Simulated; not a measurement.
# Cd3P2: relaxation and properties, part 2 of 3

Aim: for Cd3P2, relax cell and atoms and compute bands, density of states and charges.

DFT PBEsol, scalar-relativistic, plane waves, PAW. The steps go on from the part before.

**3. The relaxation**

File input.yaml:

```yaml
crystal:
  lattice:
    - [8.80257436, 0.0, 0.0]
    - [0.0, 8.80257436, 0.0]
    - [0.0, 0.0, 12.34960371]
  atoms:
    - { symbol: Cd, position: [0.71108111, 0.0, 0.88227152] }
    - { symbol: Cd, position: [0.5, 0.21108111, 0.38227152] }
    - { symbol: Cd, position: [0.5, 0.78891889, 0.38227152] }
    - { symbol: Cd, position: [0.21108111, 0.5, 0.61772848] }
    - { symbol: Cd, position: [0.78891889, 0.5, 0.61772848] }
    - { symbol: Cd, position: [0.28891889, 0.0, 0.88227152] }
    - { symbol: Cd, position: [0.0, 0.71108111, 0.11772848] }
    - { symbol: Cd, position: [0.0, 0.28891889, 0.11772848] }
    - { symbol: Cd, position: [0.7568562, 0.0, 0.1501748] }
    - { symbol: Cd, position: [0.2431438, 0.0, 0.1501748] }
    - { symbol: Cd, position: [0.0, 0.7568562, 0.8498252] }
    - { symbol: Cd, position: [0.5, 0.7431438, 0.6501748] }
    - { symbol: Cd, position: [0.5, 0.2568562, 0.6501748] }
    - { symbol: Cd, position: [0.7431438, 0.5, 0.3498252] }
    - { symbol: Cd, position: [0.2568562, 0.5, 0.3498252] }
    - { symbol: Cd, position: [0.0, 0.2431438, 0.8498252] }
    - { symbol: Cd, position: [0.5, 0.28532662, 0.10046824] }
    - { symbol: Cd, position: [0.5, 0.71467338, 0.10046824] }
    - { symbol: Cd, position: [0.28532662, 0.5, 0.89953176] }
    - { symbol: Cd, position: [0.78532662, 0.0, 0.60046824] }
    - { symbol: Cd, position: [0.21467338, 0.0, 0.60046824] }
    - { symbol: Cd, position: [0.0, 0.78532662, 0.39953176] }
    - { symbol: Cd, position: [0.0, 0.21467338, 0.39953176] }
    - { symbol: Cd, position: [0.71467338, 0.5, 0.89953176] }
    - { symbol: P, position: [0.0, 0.5, 0.25914914] }
    - { symbol: P, position: [0.0, 0.5, 0.75914914] }
    - { symbol: P, position: [0.5, 0.0, 0.24085086] }
    - { symbol: P, position: [0.5, 0.0, 0.74085086] }
    - { symbol: P, position: [0.0, 0.0, 0.2578301] }
    - { symbol: P, position: [0.5, 0.5, 0.7578301] }
    - { symbol: P, position: [0.5, 0.5, 0.2421699] }
    - { symbol: P, position: [0.0, 0.0, 0.7421699] }
    - { symbol: P, position: [0.25753858, 0.74246142, 0.5] }
    - { symbol: P, position: [0.75753858, 0.75753858, 0.0] }
    - { symbol: P, position: [0.24246142, 0.24246142, 0.0] }
    - { symbol: P, position: [0.74246142, 0.25753858, 0.5] }
    - { symbol: P, position: [0.24246142, 0.75753858, 0.0] }
    - { symbol: P, position: [0.74246142, 0.74246142, 0.5] }
    - { symbol: P, position: [0.25753858, 0.25753858, 0.5] }
    - { symbol: P, position: [0.75753858, 0.24246142, 0.0] }
basis:
  ecutwfc: 420
kpoints:
  mp_grid: { grid: [4, 4, 4] }
hamiltonian:
  xc: pbesol
scf:
  occupations: { method: gaussian, width: 0.1 }
output:
  forces: true
  stress: true
  eigenvalues: true
relax:
  adjacent_minimum: "off"
  f_tol: 0.005
  max_steps: 80
  cell: { stress_tol: 0.05 }
```

On the command line:

```
$ dft run input.yaml --threads 8 --pin off --max-ram 22528MiB --backend cpu --events-out ev --progress --plain --runs-dir out
```

The log of the run:

```text
Warning: RAYON_NUM_THREADS=8 ignored (pool sized by the plan → 8); use --threads N
Engine: dft, x86_64-unknown-linux-gnu
Pseudopotentials: kind: paw
Pseudopotential: Cd, paw, valence charge 20, recommended cutoff 420 eV (normal), Cd.paw
Pseudopotential: P, paw, valence charge 5, recommended cutoff 420 eV (normal), P.paw
Functional definition: PBEsol
  exchange = pbesol_x
  correlation = pbesol_c
Crystal: 40 atoms, lattice volume = 956.913 Å³
Basis set: ecut = 420 eV, 18713 PW (Γ), exchange–correlation on 120×120×180 points (8 copies of the dense FFT grid, shifted against one another)
Bands: 336, of which v1, the nominal top of the filled ones, is band 280 counted from 1 (279 counted from 0)
Symmetry: 16 space group operations
Space group: P42/nmc (ITA 137), of the structure as read, at distance tolerance 9.9e-5 Å
k-points: 18 of 64
Non-local potential: Cd, projectors of the file, l = 0: 3, l = 1: 2, l = 2: 2, l = 3: 1
Non-local potential: P, projectors of the file, l = 0: 2, l = 1: 2, l = 2: 2
PAW form: soft (Blöchl's): semilocal exchange-correlation on the pseudo side does not see the compensation charge
PAW frozen core: Cd, regenerated for the run's functional, and the local potential with it (the file was generated under x = pbe(κ = 0.804, μ = 0.2195149727645171), c = pbe(β = 0.06672455060314922))
PAW frozen core: P, regenerated for the run's functional, and the local potential with it (the file was generated under x = pbe(κ = 0.804, μ = 0.2195149727645171), c = pbe(β = 0.06672455060314922))
PAW one-centre angular grid: Cd, 590 points (default); XC on 64 Gauss nodes
PAW one-centre angular grid: P, 110 points (default); XC on 64 Gauss nodes
Initial density: superposition of atomic densities (neutral atoms: chi_scale 0, normalization atom), corrected by the library's trained network
Initial wavefunctions: pseudopotential atomic-orbital guess
Functional: x = pbesol(κ = 0.804, μ = 0.12345679012345678), c = pbesol(β = 0.046)
SCF iter   1: F=—  HF=-208259.559450 eV  |F-HF|=—  |Δ(HF+E_count)|=         —  Δρ=5.49e-3  dr2=3.87e-1  ethr=1.77e-3  ⟨swp⟩=7.1  Hψ=25186  notcnv=0  defer=215
preconditioner: auto → Resta (q_TF=auto, 2.495 Å⁻¹)  ε∞=5.6  [insulator: Δε(μ)=0.225 eV  Ē_g=10.713 eV  σ=0.100 eV  W_gap=0.75  n_scr=252 (ndim 8)  ℏωp=23.0 eV  f_vac=0.091  D(μ)=0.73/eV (n_scr^D=0)  ε∞_Penn≈5.6]
SCF iter   2: F=—  HF=-208259.447638 eV  |F-HF|=—  |Δ(HF+E_count)|=   1.12e-1  Δρ=2.10e-3  dr2=7.60e-2  ethr=6.92e-5  ⟨swp⟩=3.0  Hψ=11055  notcnv=0  defer=251
SCF iter   3: F=—  HF=-208259.427847 eV  |F-HF|=—  |Δ(HF+E_count)|=   1.98e-2  Δρ=4.95e-4  dr2=3.58e-3  ethr=1.36e-5  ⟨swp⟩=2.0  Hψ=8468  notcnv=0  defer=251
SCF iter   4: F=—  HF=-208259.428023 eV  |F-HF|=—  |Δ(HF+E_count)|=   1.76e-4  Δρ=2.22e-4  dr2=7.59e-4  ethr=6.40e-7  ⟨swp⟩=2.6  Hψ=8344  notcnv=0  defer=251
SCF iter   5: F=—  HF=-208259.428446 eV  |F-HF|=—  |Δ(HF+E_count)|=   4.23e-4  Δρ=5.51e-5  dr2=4.82e-5  ethr=1.35e-7  ⟨swp⟩=2.0  Hψ=8476  notcnv=0  defer=251
SCF iter   6: F=—  HF=-208259.428090 eV  |F-HF|=—  |Δ(HF+E_count)|=   3.56e-4  Δρ=1.31e-5  dr2=2.60e-6  ethr=8.61e-9  ⟨swp⟩=2.1  Hψ=8478  notcnv=0  defer=251
SCF iter   7: F=—  HF=-208259.428093 eV  |F-HF|=—  |Δ(HF+E_count)|=   2.50e-6  Δρ=4.22e-6  dr2=3.51e-7  ethr=4.65e-10  ⟨swp⟩=3.0  Hψ=8598  notcnv=0  defer=251
SCF iter   8: F=-208259.428093 eV  HF=-208259.428093 eV  |F-HF|=1.86e-9  |Δ(HF+E_count)|=   1.13e-7  Δρ=1.33e-6  dr2=2.80e-8  ethr=1.79e-11  ⟨swp⟩=12.2  Hψ=28787  notcnv=0
SCF 1 converged in 8 iterations: F = -208259.428093 eV  dr2 = 2.80e-8
relax step   1: F+E_penalty+E_count = -208259.42809266 eV  Δ(F+E_penalty+E_count) = +0.000e0 eV  max|allowed force component| = 2.838e-2 eV/Å  Δτ_max = 0.0000 Å  P = -1.925 GPa  Ω = 956.913 Å³  (8 SCF iters, dr2 threshold 1.00e-7 eV, accepted)
[... 13 lines left out ...]
relax step   2: F+E_penalty+E_count = -208259.49987141 eV  Δ(F+E_penalty+E_count) = -7.178e-2 eV  max|allowed force component| = 1.513e-1 eV/Å  Δτ_max = 0.0635 Å  P = +1.614 GPa  Ω = 902.555 Å³  energy of the carried Pulay correction = +1.144e-2 eV  (6 SCF iters, dr2 threshold 4.00e-6 eV, accepted)
[... 11 lines left out ...]
relax step   3: F+E_penalty+E_count = -208259.63656823 eV  Δ(F+E_penalty+E_count) = -1.367e-1 eV  max|allowed force component| = 4.172e-3 eV/Å  Δτ_max = 0.0367 Å  P = -0.158 GPa  Ω = 927.345 Å³  energy of the carried Pulay correction = +6.141e-3 eV  (6 SCF iters, dr2 threshold 4.00e-6 eV, accepted)
[... 11 lines left out ...]
relax step   4: F+E_penalty+E_count = -208259.63801103 eV  Δ(F+E_penalty+E_count) = -1.443e-3 eV  max|allowed force component| = 1.483e-2 eV/Å  Δτ_max = 0.0070 Å  P = +0.039 GPa  Ω = 924.668 Å³  energy of the carried Pulay correction = +6.707e-3 eV  (6 SCF iters, dr2 threshold 7.08e-8 eV, accepted)
[... 10 lines left out ...]
relax step   5: F+E_penalty+E_count = -208259.63833266 eV  Δ(F+E_penalty+E_count) = -3.216e-4 eV  max|allowed force component| = 1.686e-3 eV/Å  Δτ_max = 0.0055 Å  P = +0.001 GPa  Ω = 925.068 Å³  energy of the carried Pulay correction = +6.622e-3 eV  (6 SCF iters, dr2 threshold 1.38e-8 eV, accepted)
[... 9 lines left out ...]
relax step   6: F+E_penalty+E_count = -208259.63172006 eV  Δ(F+E_penalty+E_count) = +6.613e-3 eV  max|allowed force component| = 1.662e-3 eV/Å  Δτ_max = 0.0000 Å  P = +0.001 GPa  Ω = 925.068 Å³  stress off target by 2.38e-3 GPa  SCF on the basis re-selected at this cell (its energy is not comparable with the rows above)  (5 SCF iters)
basis re-selected at this cell: Δ(F+E_penalty+E_count) = +6.613e-3 eV, ΔP = -0.000 GPa vs the last step (what re-selecting the basis moved, of the pressure what is left beyond the Pulay correction that the steps carried, after the strain that the cell walked since its last selection, with what the two solves' SCF thresholds leave and, on support functions, any second-order correction that the steps lacked; it is no measure of the basis error at this ecutwfc). This SCF's stress stands 2.38e-3 GPa from its target on what of the cell is left free (relax.cell.stress_tol is 5.00e-2 GPa) and its largest allowed force component is 1.66e-3 eV/Å (relax.f_tol is 5.00e-3 eV/Å): within both
SCF converged after 5 iterations
Free energy (F): -208259.631720 eV
Harris-Foulkes:  -208259.631720 eV  (|F-HF|=2.91e-11)
Internal energy: -208259.628072 eV  (E = F + TS)
E sigma→0 (E₀):  -208259.629896 eV
Entropy (-TS):   -0.003649 eV (-0.091 meV/atom)
Fermi energy:    9.729397 eV
--- Per-component energies (eV) ---
  E_band       = -11287.770666
  E_kinetic    = 13228.042958
  E_local      = -89274.290553  (includes V_loc(G=0)·N_el)
  E_nonlocal   = 1409.483583
  E_hartree    = 41336.459503
  E_xc         = -5186.066471
  E_vxc        = -6274.857942  (∫ρ·V_xc dr)
  E_paw        = -105183.531391  (= ΣΔE_a)
  E_vpaw       = -13049.068256  (= ΣTr[D̂ρ^β])
  E_aug_tail   = 0.000341  (compensation charges beyond the density's cutoff)
  E_ewald      = -64598.670611
  E_core_change = 8.944570  (= ΣΔE_core)
  E_smearing   = -0.003649  (= −TS)
  E_closure    = -0.000000  (closes the sum)
  Σ components = -208259.631720   (vs F -208259.631720, Δ=0.00e0)
--- Forces (eV/Å), atoms counted from 1 ---
  atom   1  Cd     0.00023939    -0.00000000    -0.00166164
  atom   2  Cd     0.00000000     0.00023939    -0.00166164
  atom   3  Cd     0.00000000    -0.00023939    -0.00166164
  atom   4  Cd     0.00023939    -0.00000000     0.00166164
  atom   5  Cd    -0.00023939     0.00000000     0.00166164
  atom   6  Cd    -0.00023939     0.00000000    -0.00166164
  atom   7  Cd     0.00000000     0.00023939     0.00166164
  atom   8  Cd     0.00000000    -0.00023939     0.00166164
  atom   9  Cd     0.00091484     0.00000000     0.00112192
  atom  10  Cd    -0.00091484     0.00000000     0.00112192
  atom  11  Cd     0.00000000     0.00091484    -0.00112192
  atom  12  Cd     0.00000000    -0.00091484     0.00112192
  atom  13  Cd     0.00000000     0.00091484     0.00112192
  atom  14  Cd    -0.00091484     0.00000000    -0.00112192
  atom  15  Cd     0.00091484     0.00000000    -0.00112192
  atom  16  Cd     0.00000000    -0.00091484    -0.00112192
  atom  17  Cd     0.00000000     0.00033565     0.00129498
  atom  18  Cd     0.00000000    -0.00033565     0.00129498
  atom  19  Cd     0.00033565     0.00000000    -0.00129498
  atom  20  Cd     0.00033565     0.00000000     0.00129498
  atom  21  Cd    -0.00033565     0.00000000     0.00129498
  atom  22  Cd     0.00000000     0.00033565    -0.00129498
  atom  23  Cd     0.00000000    -0.00033565    -0.00129498
  atom  24  Cd    -0.00033565     0.00000000    -0.00129498
  atom  25  P      0.00000000     0.00000000     0.00117961
  atom  26  P      0.00000000     0.00000000     0.00117961
  atom  27  P      0.00000000     0.00000000    -0.00117961
  atom  28  P      0.00000000     0.00000000    -0.00117961
  atom  29  P      0.00000000     0.00000000    -0.00133866
  atom  30  P      0.00000000     0.00000000    -0.00133866
  atom  31  P      0.00000000     0.00000000     0.00133866
  atom  32  P      0.00000000     0.00000000     0.00133866
  atom  33  P     -0.00007435     0.00007435     0.00000000
  atom  34  P     -0.00007435    -0.00007435    -0.00000000
  atom  35  P      0.00007435     0.00007435    -0.00000000
  atom  36  P      0.00007435    -0.00007435     0.00000000
  atom  37  P      0.00007435    -0.00007435    -0.00000000
  atom  38  P      0.00007435     0.00007435     0.00000000
  atom  39  P     -0.00007435    -0.00007435     0.00000000
  atom  40  P     -0.00007435     0.00007435    -0.00000000
  max |Σ_I F_I| component: 2.78e-17 eV/Å
--- Stress (GPa, compression-positive) ---
        0.000081      -0.000000       0.000000
       -0.000000       0.000081       0.000000
        0.000000       0.000000       0.002376
  P = ⅓ Tr σ = 0.0008 GPa (0.008 kbar)
--- Band table (eV; the first three rows and the last of 18) ---
  k-point 0: bands = ["-92.7846", "-92.7846", "-92.7846", "-92.7846", "-92.7846", "-92.7846", "-92.7846", "-92.7846", "-92.7792", "-92.7792", "-92.7792", "-92.7792", "-92.7792", "-92.7792", "-92.7791", "-92.7791", "-92.7445", "-92.7445", "-92.7445", "-92.7445", "-92.7445", "-92.7445", "-92.7445", "-92.7445", "-53.9011", "-53.9011", "-53.9002", "-53.9002", "-53.9002", "-53.9002", "-53.8998", "-53.8998", "-53.8901", "-53.8900", "-53.8900", "-53.8900", "-53.8899", "-53.8899", "-53.8899", "-53.8899", "-53.8786", "-53.8786", "-53.8785", "-53.8785", "-53.8785", "-53.8785", "-53.8785", "-53.8785", "-53.8703", "-53.8703", "-53.8695", "-53.8695", "-53.8686", "-53.8686", "-53.8686", "-53.8686", "-53.8627", "-53.8627", "-53.8626", "-53.8626", "-53.8622", "-53.8621", "-53.8616", "-53.8615", "-53.8565", "-53.8565", "-53.8561", "-53.8561", "-53.8561", "-53.8561", "-53.8560", "-53.8560", "-53.8559", "-53.8559", "-53.8559", "-53.8559", "-53.8557", "-53.8557", "-53.8557", "-53.8557", "-53.8262", "-53.8262", "-53.8262", "-53.8262", "-53.8259", "-53.8259", "-53.8259", "-53.8259", "-53.8116", "-53.8116", "-53.8116", "-53.8116", "-53.8115", "-53.8115", "-53.8115", "-53.8115", "-1.7586", "-1.4041", "-1.3762", "-1.2706", "-1.2647", "-1.2015", "-1.2015", "-1.1989", "-1.1989", "-1.1472", "-1.1431", "-1.0933", "-1.0677", "-1.0656", "-1.0619", "-1.0600", "0.7137", "0.7161", "0.7161", "0.7679", "0.7679", "0.7934", "0.8069", "0.8346", "0.8376", "0.8376", "0.8446", "0.8536", "0.8600", "0.8640", "0.8671", "0.8790", "0.8790", "0.9021", "0.9021", "0.9021", "0.9115", "0.9212", "0.9214", "0.9214", "0.9280", "0.9280", "0.9297", "0.9348", "0.9444", "0.9451", "0.9531", "0.9531", "0.9654", "0.9654", "0.9736", "0.9939", "0.9939", "0.9969", "1.0069", "1.0097", "1.0136", "1.0136", "1.0279", "1.0632", "1.0701", "1.0701", "1.0763", "1.0763", "1.0816", "1.0880", "1.0887", "1.0887", "1.0992", "1.0992", "1.1056", "1.1317", "1.1317", "1.1529", "1.1632", "1.1651", "1.1651", "1.1658", "1.1658", "1.1661", "1.1870", "1.1870", "1.2026", "1.2119", "1.2148", "1.2148", "1.2173", "1.2269", "1.2335", "1.2357", "1.2485", "1.2503", "1.2503", "1.2526", "1.2578", "1.2578", "1.2578", "1.2578", "1.2618", "1.2843", "1.2843", "1.2958", "1.3126", "1.3126", "1.3137", "1.3153", "1.3243", "1.3517", "1.3619", "1.3665", "1.3754", "1.3754", "1.4213", "1.4268", "1.4268", "1.4446", "1.5183", "1.5202", "1.5392", "1.5429", "1.5436", "1.5436", "1.5614", "1.7616", "1.7905", "1.7905", "1.7991", "1.9971", "1.9971", "2.1152", "2.1178", "2.1475", "2.1853", "2.1900", "2.3576", "2.4217", "4.0609", "4.1552", "4.1913", "4.1913", "4.7948", "4.7948", "4.8316", "5.4525", "5.4964", "5.4964", "5.5509", "5.5800", "5.5800", "5.8373", "5.8373", "6.2454", "6.5143", "6.5745", "6.7602", "6.7972", "6.8131", "6.8131", "7.0608", "7.2197", "7.2248", "7.2248", "7.2957", "7.2957", "7.3375", "8.1585", "8.1585", "8.2728", "8.2728", "8.5867", "8.6661", "8.6661", "8.6682", "8.6947", "8.6983", "8.7399", "8.7909", "8.7979", "8.7979", "8.9064", "8.9064", "9.6277", "9.6383", "9.6769", "9.6769", "9.9584", "10.2603", "10.4661", "10.4661", "10.5637", "10.5637", "10.7841", "10.7906", "11.0604", "11.2341", "11.6587", "11.6878", "11.7255", "12.1659", "12.1901", "12.2297", "12.2297", "12.6943", "13.1161", "13.1862", "13.1862", "13.3082", "13.3452", "13.3452", "13.4797", "13.5335", "13.6160", "13.6392", "13.6932", "13.6932", "13.7295", "13.9611", "13.9641", "14.0324", "14.0324", "14.0893", "14.0893", "14.3406", "14.4182", "14.4182", "14.5192", "14.5216", "14.5506", "14.5506", "14.7234", "14.9892", "15.0955", "15.3765", "15.3765", "15.4830", "15.4830", "15.4917", "15.6300", "15.6300", "15.7214"]
[... 3 lines left out ...]
--- Relaxed structure (5 steps of the walk, 5 accepted, 1 SCFs on fresh bases) ---
  F+E_penalty+E_count = -208259.63172006 eV   max|allowed force component| = 1.662e-3 eV/Å   (the final SCF, on the basis selected at the relaxed cell)
  cell:  # Å, volume = 925.0676 Å³
    - [8.703364596141272, 2.784875774895273e-33, 0.0]
    - [2.784875774895273e-33, 8.70336459614127, 0.0]
    - [0.0, 0.0, 12.212346838575948]
  atoms:
    - { symbol: Cd, position: [0.7136194597798632, -5.54259421920382e-20, 0.8816660415777507] }
    - { symbol: Cd, position: [0.5, 0.21361945977986338, 0.38166604157775064] }
    - { symbol: Cd, position: [0.5, 0.7863805402201367, 0.38166604157775064] }
    - { symbol: Cd, position: [0.21361945977986338, 0.5, 0.6183339584222494] }
    - { symbol: Cd, position: [0.7863805402201367, 0.5, 0.6183339584222494] }
    - { symbol: Cd, position: [0.2863805402201366, -5.542594219203812e-20, 0.8816660415777507] }
    - { symbol: Cd, position: [1.2932719844809071e-20, 0.7136194597798632, 0.11833395842224928] }
    - { symbol: Cd, position: [1.2932719844809112e-20, 0.28638054022013654, 0.11833395842224928] }
    - { symbol: Cd, position: [0.7562920136834221, -5.542594219203807e-20, 0.14795094814064147] }
    - { symbol: Cd, position: [0.2437079863165777, -5.542594219203815e-20, 0.14795094814064147] }
    - { symbol: Cd, position: [1.2932719844808707e-20, 0.7562920136834221, 0.8520490518593586] }
    - { symbol: Cd, position: [0.5, 0.7437079863165778, 0.6479509481406415] }
    - { symbol: Cd, position: [0.5, 0.25629201368342225, 0.6479509481406415] }
    - { symbol: Cd, position: [0.7437079863165779, 0.5, 0.35204905185935853] }
    - { symbol: Cd, position: [0.25629201368342225, 0.5, 0.35204905185935853] }
    - { symbol: Cd, position: [1.293271984480882e-20, 0.24370798631657772, 0.8520490518593586] }
    - { symbol: Cd, position: [0.5, 0.2833295357833227, 0.10248918885393049] }
    - { symbol: Cd, position: [0.5, 0.7166704642166775, 0.10248918885393049] }
    - { symbol: Cd, position: [0.28332953578332265, 0.5, 0.8975108111460696] }
    - { symbol: Cd, position: [0.7833295357833225, -5.542594219203811e-20, 0.6024891888539304] }
    - { symbol: Cd, position: [0.2166704642166773, -5.542594219203801e-20, 0.6024891888539304] }
    - { symbol: Cd, position: [1.2932719844809226e-20, 0.7833295357833224, 0.39751081114606945] }
    - { symbol: Cd, position: [1.2932719844809291e-20, 0.2166704642166773, 0.39751081114606945] }
    - { symbol: Cd, position: [0.7166704642166773, 0.5, 0.8975108111460696] }
    - { symbol: P, position: [1.2932719844808787e-20, 0.5, 0.25888974663818093] }
    - { symbol: P, position: [1.2932719844808827e-20, 0.5, 0.758889746638181] }
    - { symbol: P, position: [0.5, -5.542594219203817e-20, 0.2411102533618191] }
    - { symbol: P, position: [0.5, -5.542594219203816e-20, 0.741110253361819] }
    - { symbol: P, position: [1.293271984480862e-20, -5.542594219203806e-20, 0.256700299767361] }
    - { symbol: P, position: [0.5, 0.5, 0.7567002997673609] }
    - { symbol: P, position: [0.5, 0.5, 0.243299700232639] }
    - { symbol: P, position: [1.2932719844808763e-20, -5.542594219203812e-20, 0.7432997002326391] }
    - { symbol: P, position: [0.25687929730822084, 0.743120702691779, 0.5] }
    - { symbol: P, position: [0.7568792973082209, 0.7568792973082209, -1.7558493340276e-21] }
    - { symbol: P, position: [0.24312070269177916, 0.24312070269177918, -1.755849334027756e-21] }
    - { symbol: P, position: [0.743120702691779, 0.25687929730822084, 0.5] }
    - { symbol: P, position: [0.24312070269177916, 0.7568792973082209, -1.7558493340275688e-21] }
    - { symbol: P, position: [0.743120702691779, 0.743120702691779, 0.5] }
    - { symbol: P, position: [0.25687929730822084, 0.25687929730822084, 0.5] }
    - { symbol: P, position: [0.7568792973082209, 0.24312070269177918, -1.7558493340276933e-21] }
```

It took 11 min on 8 threads of Intel Xeon at 2.50GHz (Skylake/Cascade Lake), shared host; peak memory 11 GiB.

The steps of the relaxation:

| step | E - E(step 1) (eV/cell) | largest force component (eV/Å) | pressure (GPa) | volume (Å³) |
| --- | --- | --- | --- | --- |
| 1 | 0.0000 | 0.0284 | -1.93 | 956.91 |
| 2 | -0.0718 | 0.1513 | 1.61 | 902.56 |
| 3 | -0.2085 | 0.0042 | -0.16 | 927.34 |
| 4 | -0.2099 | 0.0148 | 0.04 | 924.67 |
| 5 | -0.2102 | 0.0017 | 0.00 | 925.07 |
| 6 | -0.2036 | 0.0017 | 0.00 | 925.07 |

Step 1 is the start. Step 6 repeats the geometry before it on a plane-wave basis chosen anew for that cell, so its energy need not be comparable with the rows above.

|  | before | after | change |
| --- | --- | --- | --- |
| a (Å) | 8.803 | 8.703 | -1.1 % |
| b (Å) | 8.803 | 8.703 | -1.1 % |
| c (Å) | 12.350 | 12.212 | -1.1 % |
| volume (Å³/atom) | 23.92 | 23.13 | -3.3 % |
| shortest distance (Å) | 2.520 | 2.503 | -0.7 % |
| space group (0.01 Å) | P4_2/nmc | P4_2/nmc | same |

Forces and stress were held to the start's 16 operations: a distortion of lower symmetry was not tested.

(Continued in part 3 of 3.)
